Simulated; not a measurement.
# GeH+ (singlet): one geometry, many settings at distance Ge1–H2 = 2.959 Å

Aim: run GeH+ (singlet) at one geometry under a spread of methods and options, and see what each costs and gives.

Computed with an electronic-structure code, Gaussian basis. Level: the settings change from run to run.

21 further runs of the same task are left out: 15 that didn't finish, 6 set aside as unsound or not needed.

## Step 1: The system

The geometry derives from a PBE0/def2-TZVP stationary point (not a proven minimum). One bond is set to the value named and the two fragments are kept rigid. No spin-orbit coupling is included. The filled d shell of Ge may be among the frozen orbitals whatever the setting's name suggests; the logs give the count.

2 atoms, charge 1, spin multiplicity 1.

Atoms are counted from 1 here; the program's logs count them from 0.

No contacts short enough for the rule that draws bonds.

## Step 2: BCCD(T) on RHF/cc-pVTZ

The input, in.yaml:

```yaml
crystal:
  periodic: [false, false, false]
  atoms:
    - {symbol: Ge, position_ang: [0.000000, 0.000000, 0.000000]}
    - {symbol: H, position_ang: [0.000000, 0.000000, 2.959000]}
basis:
  gaussian: {orbitals: cc-pVTZ}
total_charge: 1
magnetization: {spin_polarized: false}
hamiltonian: {pseudopotentials: {relativity: none}}
correlation: {method: bccd_t, electrons: valence}
scf: {lower_state_search: off}
output: {forces: true}
```

The run is started by

```bash
$ dft run in.yaml --threads 1 --pin off --events-out ev --progress --plain --max-ram 2393MiB
```

The program printed (excerpt; [...] marks lines left out):

```text
Functional definition: HF
  name "HF"
  cite "Fock, Z. Phys. 61, 126 (1930) doi:10.1007/BF01340294"
  parent pbe
[...]
350 factors; integrals over basis functions are off by at most 1.9e-3 eV
[...]
mean field -56477.80771625 eV, -2075.5211515392 hartree, gradient 2.8e-6 eV, S^2 0.000000; 0 other end points of the search recorded, 0 dependent functions left out; unrestricted orbitals would lower it
9 core orbitals not correlated: weight in the atoms' cores, before any rotation towards them, 1.000 or more for the frozen orbitals, at most 0.000 for the correlated occupied ones
reference -56477.80771625 eV, -2075.5211515392 hartree; 7, 7 occupied and 41, 41 virtual orbitals, 350 factors
second order -4.07841428 eV of doubles, -0.00000000 eV of singles
cycle   1  -4.33060792 eV  change   -6.1e-1 eV  update   1.2e-1
[...]
cycle  14  -5.20991777 eV  change    1.1e-7 eV  update   3.5e-7
perturbative correction -0.32661185 eV, -0.0120027640 hartree
WARN: these amplitudes may be one of several solutions (largest doubles amplitude 0.47, level shift 2.20 eV)
[...]
Total energy: -56483.34424587 eV, -2075.7246152499 hartree
Atom 0 at     0.000000     0.000000     0.000000 Å, force    -0.000000    -0.000000     0.920483 eV/Å
Atom 1 at     0.000000     0.000000     2.959000 Å, force     0.000000     0.000000    -0.920483 eV/Å
Dipole moment:     0.000000     0.000000    -0.040994 e Å
Checks for a lower state left out: starts, cluster_reference, orbital_swaps, neighbouring_geometries, increment
```

Wall time 3.8 s (1 thread of Arm Neoverse V1, shared host).

From the report: correlation -5.5365 eV; largest double amplitude 0.47. The report flags that the cluster equations may have other roots.

## Step 3: HF/pcseg-2

The input, in.yaml:

```yaml
crystal:
  periodic: [false, false, false]
  atoms:
    - {symbol: Ge, position_ang: [0.000000, 0.000000, 0.000000]}
    - {symbol: H, position_ang: [0.000000, 0.000000, 2.959000]}
basis:
  gaussian: {orbitals: pcseg-2}
total_charge: 1
magnetization: {spin_polarized: false}
hamiltonian: {xc: hf}
output: {forces: true, orbitals: {seedname: orbitals}}
```

The command is unchanged.

The program printed:

```text
Functional definition: HF
  name "HF"
  cite "Fock, Z. Phys. 61, 126 (1930) doi:10.1007/BF01340294"
  parent pbe
  exchange = exact_x
  correlation = 0
364 factors; integrals over basis functions are off by at most 1.4e-3 eV
mean field evaluation 1: about -56475.5297 eV, gradient 1.2e1 eV
mean field evaluation 2: about -56475.5286 eV, gradient 1.2e1 eV
mean field evaluation 4: about -56477.0142 eV, gradient 1.6e0 eV
mean field evaluation 8: about -56477.0242 eV, gradient 7.2e-2 eV
mean field -56477.02421274 eV, -2075.4923583162 hartree, gradient 3.9e-5 eV, S^2 0.000000; 0 other end points of the search recorded, 0 dependent functions left out
the calculation of the forces begins
reference -56477.02421274 eV, -2075.4923583162 hartree; 16, 16 occupied and 41, 41 virtual orbitals, 364 factors
Total energy: -56477.02421274 eV, -2075.4923583162 hartree
Atom 0 at     0.000000     0.000000     0.000000 Å, force     0.000000     0.000000     2.610213 eV/Å
Atom 1 at     0.000000     0.000000     2.959000 Å, force    -0.000000    -0.000000    -2.610213 eV/Å
Dipole moment:     0.000000    -0.000000    -0.068710 e Å
```

Wall time 0.48 s (1 thread of Arm Neoverse V1, shared host).

## Step 4: CCSDT(Q)/B on RHF/cc-pVTZ

The input, in.yaml:

```yaml
crystal:
  periodic: [false, false, false]
  atoms:
    - {symbol: Ge, position_ang: [0.000000, 0.000000, 0.000000]}
    - {symbol: H, position_ang: [0.000000, 0.000000, 2.959000]}
basis:
  gaussian: {orbitals: cc-pVTZ}
total_charge: 1
magnetization: {spin_polarized: false}
correlation: {method: ccsdt_q_b, electrons: outside_noble_gas}
accuracy: high
```

Same command.

The program printed (excerpt; [...] marks lines left out):

```text
Functional definition: HF
  name "HF"
  cite "Fock, Z. Phys. 61, 126 (1930) doi:10.1007/BF01340294"
  parent pbe
[...]
668 factors; integrals over basis functions are off by at most 4.5e-9 eV
[...]
mean field -56477.80770201 eV, -2075.5211510158 hartree, gradient 6.9e-9 eV, S^2 0.000000; 0 other end points of the search recorded, 0 dependent functions left out; unrestricted orbitals would lower it
[...]
unrestricted determinant -56479.70134751 eV, -2075.5907412043 hartree, S^2 0.9266
14 core orbitals not correlated: weight in the atoms' cores, before any rotation towards them, 1.000 or more for the frozen orbitals, at most 0.000 for the correlated occupied ones
reference -56477.80770201 eV, -2075.5211510158 hartree; 2, 2 occupied and 41, 41 virtual orbitals, 668 factors
second order -2.28154719 eV of doubles, -0.00000000 eV of singles
cycle   1  -2.61902647 eV  change   -6.4e-1 eV  update   1.2e-1
[...]
cycle  25  -3.66332833 eV  change  -4.0e-11 eV  update  4.6e-11
perturbative correction -0.00478644 eV, -0.0001758985 hartree
WARN: these amplitudes may be one of several solutions (largest doubles amplitude 0.51, level shift 2.20 eV)
Total energy: -56481.47581678 eV, -2075.6559517473 hartree
```

It took 3.9 s on 1 thread of Arm Neoverse V1, shared host.

From the report: correlation -3.6681 eV; T1 0.047; largest double amplitude 0.51. The report flags that the cluster equations may have other roots.

## Step 5: CASSCF(2,2)/aug-cc-pVDZ

The input, in.yaml:

```yaml
crystal:
  periodic: [false, false, false]
  atoms:
    - {symbol: Ge, position_ang: [0.000000, 0.000000, 0.000000]}
    - {symbol: H, position_ang: [0.000000, 0.000000, 2.959000]}
basis:
  gaussian: {orbitals: aug-cc-pVDZ}
total_charge: 1
correlation: {active_space: {window: {electrons: 2, orbitals: 2}}}
```

Launched as before.

The program printed:

```text
Functional definition: HF
  name "HF"
  cite "Fock, Z. Phys. 61, 126 (1930) doi:10.1007/BF01340294"
  parent pbe
  exchange = exact_x
  correlation = 0
493 factors; integrals over basis functions are off by at most 7.6e-4 eV
mean field evaluation 1: about -56474.4961 eV, gradient 1.1e1 eV
mean field evaluation 2: about -56474.4961 eV, gradient 1.1e1 eV
mean field evaluation 4: about -56475.9369 eV, gradient 1.0e0 eV
mean field evaluation 8: about -56475.9465 eV, gradient 8.7e-6 eV
mean field -56475.94647959 eV, -2075.4527523536 hartree, gradient 1.2e-6 eV, S^2 0.000000; 0 other end points of the search recorded, 0 dependent functions left out
reference -56475.94647959 eV, -2075.4527523536 hartree; 16, 16 occupied and 29, 29 virtual orbitals, 493 factors
state -56478.01591134 eV, -2075.5288025675 hartree
Total energy: -56478.01591134 eV, -2075.5288025675 hartree
```

It took 1.2 s on 1 thread of Arm Neoverse V1, shared host.

From the report: 4 determinants; active occupations 1.54, 0.46.

## Step 6: CISD/pcseg-2

The input, in.yaml:

```yaml
crystal:
  periodic: [false, false, false]
  atoms:
    - {symbol: Ge, position_ang: [0.000000, 0.000000, 0.000000]}
    - {symbol: H, position_ang: [0.000000, 0.000000, 2.959000]}
basis:
  gaussian: {orbitals: pcseg-2}
total_charge: 1
correlation: {active_space: {ras: {orbitals: [7, 0, 41], electrons: 14, max_holes: 2, max_particles: 2}, fixed_orbitals: true}}
scf: {lower_state_search: off}
```

Launched as before.

The program printed:

```text
Functional definition: HF
  name "HF"
  cite "Fock, Z. Phys. 61, 126 (1930) doi:10.1007/BF01340294"
  parent pbe
  exchange = exact_x
  correlation = 0
these checks for a lower state are left out or cut short: stability, starts, cluster_reference, orbital_swaps, neighbouring_geometries, increment
364 factors; integrals over basis functions are off by at most 1.4e-3 eV
mean field evaluation 1: about -56475.5297 eV, gradient 1.2e1 eV
mean field evaluation 2: about -56475.5286 eV, gradient 1.2e1 eV
mean field evaluation 4: about -56477.0142 eV, gradient 1.6e0 eV
mean field evaluation 8: about -56477.0242 eV, gradient 7.2e-2 eV
mean field -56477.02421274 eV, -2075.4923583162 hartree, gradient 2.5e-6 eV, S^2 0.000000; 0 other end points of the search recorded, 0 dependent functions left out
reference -56477.02421274 eV, -2075.4923583162 hartree; 16, 16 occupied and 41, 41 virtual orbitals, 364 factors
state -56481.62376155 eV, -2075.6613886174 hartree
Total energy: -56481.62376155 eV, -2075.6613886174 hartree
Checks for a lower state left out: stability, starts, cluster_reference, orbital_swaps, neighbouring_geometries, increment
```

Wall time 2 s (1 thread of Arm Neoverse V1, shared host).

From the report: 30,204 determinants.

## Step 7: CCSD(T) on UHF/def2-SVP

The input, in.yaml:

```yaml
crystal:
  periodic: [false, false, false]
  atoms:
    - {symbol: Ge, position_ang: [0.000000, 0.000000, 0.000000]}
    - {symbol: H, position_ang: [0.000000, 0.000000, 2.959000]}
basis:
  gaussian: {orbitals: def2-SVP}
total_charge: 1
magnetization: {spin_polarized: true, initial_magnetization: 0}
correlation: {method: ccsd_t, electrons: outside_noble_gas}
accuracy: high
scf: {lower_state_search: light}
output: {forces: true}
```

Launched as before.

The program printed (excerpt; [...] marks lines left out):

```text
Functional definition: HF
  name "HF"
  cite "Fock, Z. Phys. 61, 126 (1930) doi:10.1007/BF01340294"
  parent pbe
[...]
562 factors; integrals over basis functions are off by at most 4.0e-9 eV
[...]
mean field -56471.42099412 eV, -2075.2864438298 hartree, gradient 5.4e-9 eV, S^2 0.925590; 16 other end points of the search recorded, 0 dependent functions left out
determinant -56471.42099412 eV, -2075.2864438298 hartree, with singles and doubles -56472.83740123 eV, -2075.3384958311 hartree
determinant -56471.38009358 eV, -2075.2849407629 hartree, with singles and doubles -56472.69564865 eV, -2075.3332865200 hartree
determinant -56471.42099412 eV, -2075.2864438298 hartree, with singles and doubles -56472.86544778 eV, -2075.3395265229 hartree
determinant -56471.38009358 eV, -2075.2849407629 hartree, with singles and doubles -56472.69179645 eV, -2075.3331449541 hartree
determinant -56469.50518915 eV, -2075.2160392958 hartree, with singles and doubles -56472.88118119 eV, -2075.3401047151 hartree
14 core orbitals not correlated: weight in the atoms' cores, before any rotation towards them, 1.000 or more for the frozen orbitals, at most 0.000 for the correlated occupied ones
reference -56471.42099412 eV, -2075.2864438298 hartree; 2, 2 occupied and 21, 21 virtual orbitals, 562 factors
second order -0.91139411 eV of doubles, -0.00000000 eV of singles
cycle   1  -1.44445515 eV  change   -1.5e-6 eV  update   2.0e-6
[...]
cycle  19  -1.44445479 eV  change  -1.2e-10 eV  update  1.4e-10
perturbative correction -0.05553901 eV, -0.0020410210 hartree
WARN: the results are in doubt because among natural orbitals full CI differs from the method by -0.108 eV
[...]
Total energy: -56472.92098792 eV, -2075.3415675855 hartree
Atom 0 at     0.000000     0.000000     0.000000 Å, force    -0.000000    -0.000000     0.883183 eV/Å
Atom 1 at     0.000000     0.000000     2.959000 Å, force     0.000000     0.000000    -0.883183 eV/Å
Dipole moment:    -0.000000    -0.000000    -0.049156 e Å
In doubt: among natural orbitals full CI differs from the method by -0.108 eV
```

Run time: 4.5 s. Hardware: 1 thread of Arm Neoverse V1, shared host.

From the report: ⟨S²⟩ of the determinant 0.926 (pure singlet: 0.00); correlation -1.5000 eV; T1 0.060; largest double amplitude 0.31. The determinant is far from a pure spin state, so its energy mixes those of several spin states (harmless only where they are near-degenerate, as at dissociation). The program marks this result as in doubt; its last lines say why.

## Step 8: BCCD(T) on UHF/def2-SVP

in.yaml, as its differences from that of step 7:

```diff
@@ -9,5 +9,2 @@
 magnetization: {spin_polarized: true, initial_magnetization: 0}
-correlation: {method: ccsd_t, electrons: outside_noble_gas}
-accuracy: high
-scf: {lower_state_search: light}
-output: {forces: true}
+correlation: {method: bccd_t, electrons: all}
```

The command is unchanged.

The program printed (excerpt; [...] marks lines left out):

```text
Functional definition: HF
  name "HF"
  cite "Fock, Z. Phys. 61, 126 (1930) doi:10.1007/BF01340294"
  parent pbe
[...]
367 factors; integrals over basis functions are off by at most 4.2e-4 eV
[...]
mean field -56471.42099401 eV, -2075.2864438260 hartree, gradient 6.9e-7 eV, S^2 0.925590; 15 other end points of the search recorded, 0 dependent functions left out
determinant -56471.42099401 eV, -2075.2864438260 hartree, with singles and doubles -56476.84490918 eV, -2075.4857690321 hartree
determinant -56471.38009145 eV, -2075.2849406844 hartree, with singles and doubles -56476.74704894 eV, -2075.4821727344 hartree
determinant -56471.42099401 eV, -2075.2864438260 hartree, with singles and doubles -56476.90857385 eV, -2075.4881086655 hartree
determinant -56471.38009145 eV, -2075.2849406844 hartree, with singles and doubles -56476.74731020 eV, -2075.4821823355 hartree
reference -56471.42099401 eV, -2075.2864438260 hartree; 16, 16 occupied and 21, 21 virtual orbitals, 367 factors
second order -5.39379346 eV of doubles, -0.00000000 eV of singles
cycle   1  -5.50085572 eV  change   -1.3e-2 eV  update   3.2e-2
[...]
cycle  16  -5.46940872 eV  change   -3.0e-5 eV  update   3.8e-6
perturbative correction -0.25848616 eV, -0.0094991913 hartree
Total energy: -56477.14888890 eV, -2075.4969400805 hartree
```

It took 14 s on 1 thread of Arm Neoverse V1, shared host.

From the report: ⟨S²⟩ of the determinant 0.926 (pure singlet: 0.00); correlation -5.7279 eV; largest double amplitude 0.33. The determinant is far from a pure spin state, so its energy mixes those of several spin states (harmless only where they are near-degenerate, as at dissociation).

## Step 9: HF/6-31G*

The input, in.yaml:

```yaml
crystal:
  periodic: [false, false, false]
  atoms:
    - {symbol: Ge, position_ang: [0.000000, 0.000000, 0.000000]}
    - {symbol: H, position_ang: [0.000000, 0.000000, 2.959000]}
basis:
  gaussian: {orbitals: "6-31G*"}
total_charge: 1
magnetization: {spin_polarized: true, initial_magnetization: 0}
hamiltonian: {xc: hf}
scf: {lower_state_search: full}
output: {orbitals: {seedname: orbitals}}
```

Same command.

The program printed (excerpt; [...] marks lines left out):

```text
Functional definition: HF
  name "HF"
  cite "Fock, Z. Phys. 61, 126 (1930) doi:10.1007/BF01340294"
  parent pbe
[...]
342 factors; integrals over basis functions are off by at most 4.8e-4 eV
[...]
mean field -56470.85129801 eV, -2075.2655078840 hartree, gradient 2.1e-6 eV, S^2 0.927092; 10 other end points of the search recorded, 0 dependent functions left out
reference -56470.85129801 eV, -2075.2655078840 hartree; 16, 16 occupied and 21, 21 virtual orbitals, 342 factors
Total energy: -56470.85129801 eV, -2075.2655078840 hartree
```

Run time: 1.1 s. Hardware: 1 thread of Arm Neoverse V1, shared host.

From the report: ⟨S²⟩ of the determinant 0.927 (pure singlet: 0.00). The determinant is far from a pure spin state, so its energy mixes those of several spin states (harmless only where they are near-degenerate, as at dissociation).

## Step 10: MRCISD+Q(2,3)/def2-SVP

The input, in.yaml:

```yaml
crystal:
  periodic: [false, false, false]
  atoms:
    - {symbol: Ge, position_ang: [0.000000, 0.000000, 0.000000]}
    - {symbol: H, position_ang: [0.000000, 0.000000, 2.959000]}
basis:
  gaussian: {orbitals: def2-SVP}
total_charge: 1
correlation: {method: fic_mrcisd_q, electrons: outside_noble_gas, active_space: {window: {electrons: 2, orbitals: 3}}}
```

Same command.

The program printed (excerpt; [...] marks lines left out):

```text
Functional definition: HF
  name "HF"
  cite "Fock, Z. Phys. 61, 126 (1930) doi:10.1007/BF01340294"
  parent pbe
[...]
367 factors; integrals over basis functions are off by at most 4.2e-4 eV
[...]
mean field -56469.50519977 eV, -2075.2160396861 hartree, gradient 1.1e-6 eV, S^2 0.000000; 0 other end points of the search recorded, 0 dependent functions left out; unrestricted orbitals would lower it
reference -56469.50519977 eV, -2075.2160396861 hartree; 16, 16 occupied and 21, 21 virtual orbitals, 367 factors
state -56471.62144513 eV, -2075.2938102687 hartree
contracted CI cycle   1: correlation 0.00000000 eV, 0.0000000000 hartree, residual 6.73e0 eV
contracted CI cycle   2: correlation -1.33739739 eV, -0.0491484474 hartree, residual 1.57e0 eV
contracted CI cycle   3: correlation -1.38551591 eV, -0.0509167705 hartree, residual 4.88e-1 eV
contracted CI cycle   4: correlation -1.39014870 eV, -0.0510870223 hartree, residual 1.61e-1 eV
[...]
contracted CI cycle   9: correlation -2.62030265 eV, -0.0962943462 hartree, residual 5.66e-3 eV
contracted CI cycle  10: correlation -2.62030367 eV, -0.0962943838 hartree, residual 2.62e-3 eV
contracted CI cycle  11: correlation -2.62030390 eV, -0.0962943922 hartree, residual 9.11e-4 eV
contracted CI cycle  12: correlation -2.62030392 eV, -0.0962943931 hartree, residual 3.18e-4 eV
contracted CI cycle  13: correlation -2.62030393 eV, -0.0962943932 hartree, residual 8.91e-5 eV
state -56470.23902798 eV, -2075.2430073753 hartree; corrected -56473.64465261 eV, -2075.3681617721 hartree
state -56470.23902798 eV, -2075.2430073753 hartree; corrected -56473.64465261 eV, -2075.3681617721 hartree
the orbitals are reached from a further start. From the first start the search ends at -56471.62143935 eV, -2075.2938100562 hartree
WARN: the results are in doubt because another end's mean lies 1.382 eV lower, and its corrected mean 0.560 eV higher
Total energy: -56473.64465261 eV, -2075.3681617721 hartree
In doubt: another end's mean lies 1.382 eV lower, and its corrected mean 0.560 eV higher
```

Wall time 1.5 s (1 thread of Arm Neoverse V1, shared host).

From the report: 3 determinants; active occupations 1.93, 0.04, 0.04. The program marks this result as in doubt; its last lines say why.

## Step 11: The runs in one table

 † marks a result that the program doubts.

```csv
level,correlated,functions,energy (eV),time
BCCD(T) on RHF/cc-pVTZ †,valence,57,-56483.3442,3.8 s
HF/pcseg-2,,57,-56477.0242,0.48 s
CCSDT(Q)/B on RHF/cc-pVTZ †,outside noble gas,57,-56481.4758,3.9 s
"CASSCF(2,2)/aug-cc-pVDZ",,45,-56478.0159,1.2 s
CISD/pcseg-2,valence,57,-56481.6238,2 s
CCSD(T) on UHF/def2-SVP †,outside noble gas,37,-56472.9210,4.5 s
BCCD(T) on UHF/def2-SVP,all,37,-56477.1489,14 s
HF/6-31G*,,37,-56470.8513,1.1 s
"MRCISD+Q(2,3)/def2-SVP †",outside noble gas,37,-56473.6447,1.5 s
```

## Step 12: Summary of results

```
quantity                          value
    runs                              9
quickest             HF/pcseg-2, 0.48 s
 slowest  BCCD(T) on UHF/def2-SVP, 14 s
```

**Reading.** Total energies in different bases, with other cores or another treatment of relativity can't be set against each other. BCCD(T) on UHF/def2-SVP took 29 times as long as HF/pcseg-2; the jobs differ in more than the method.
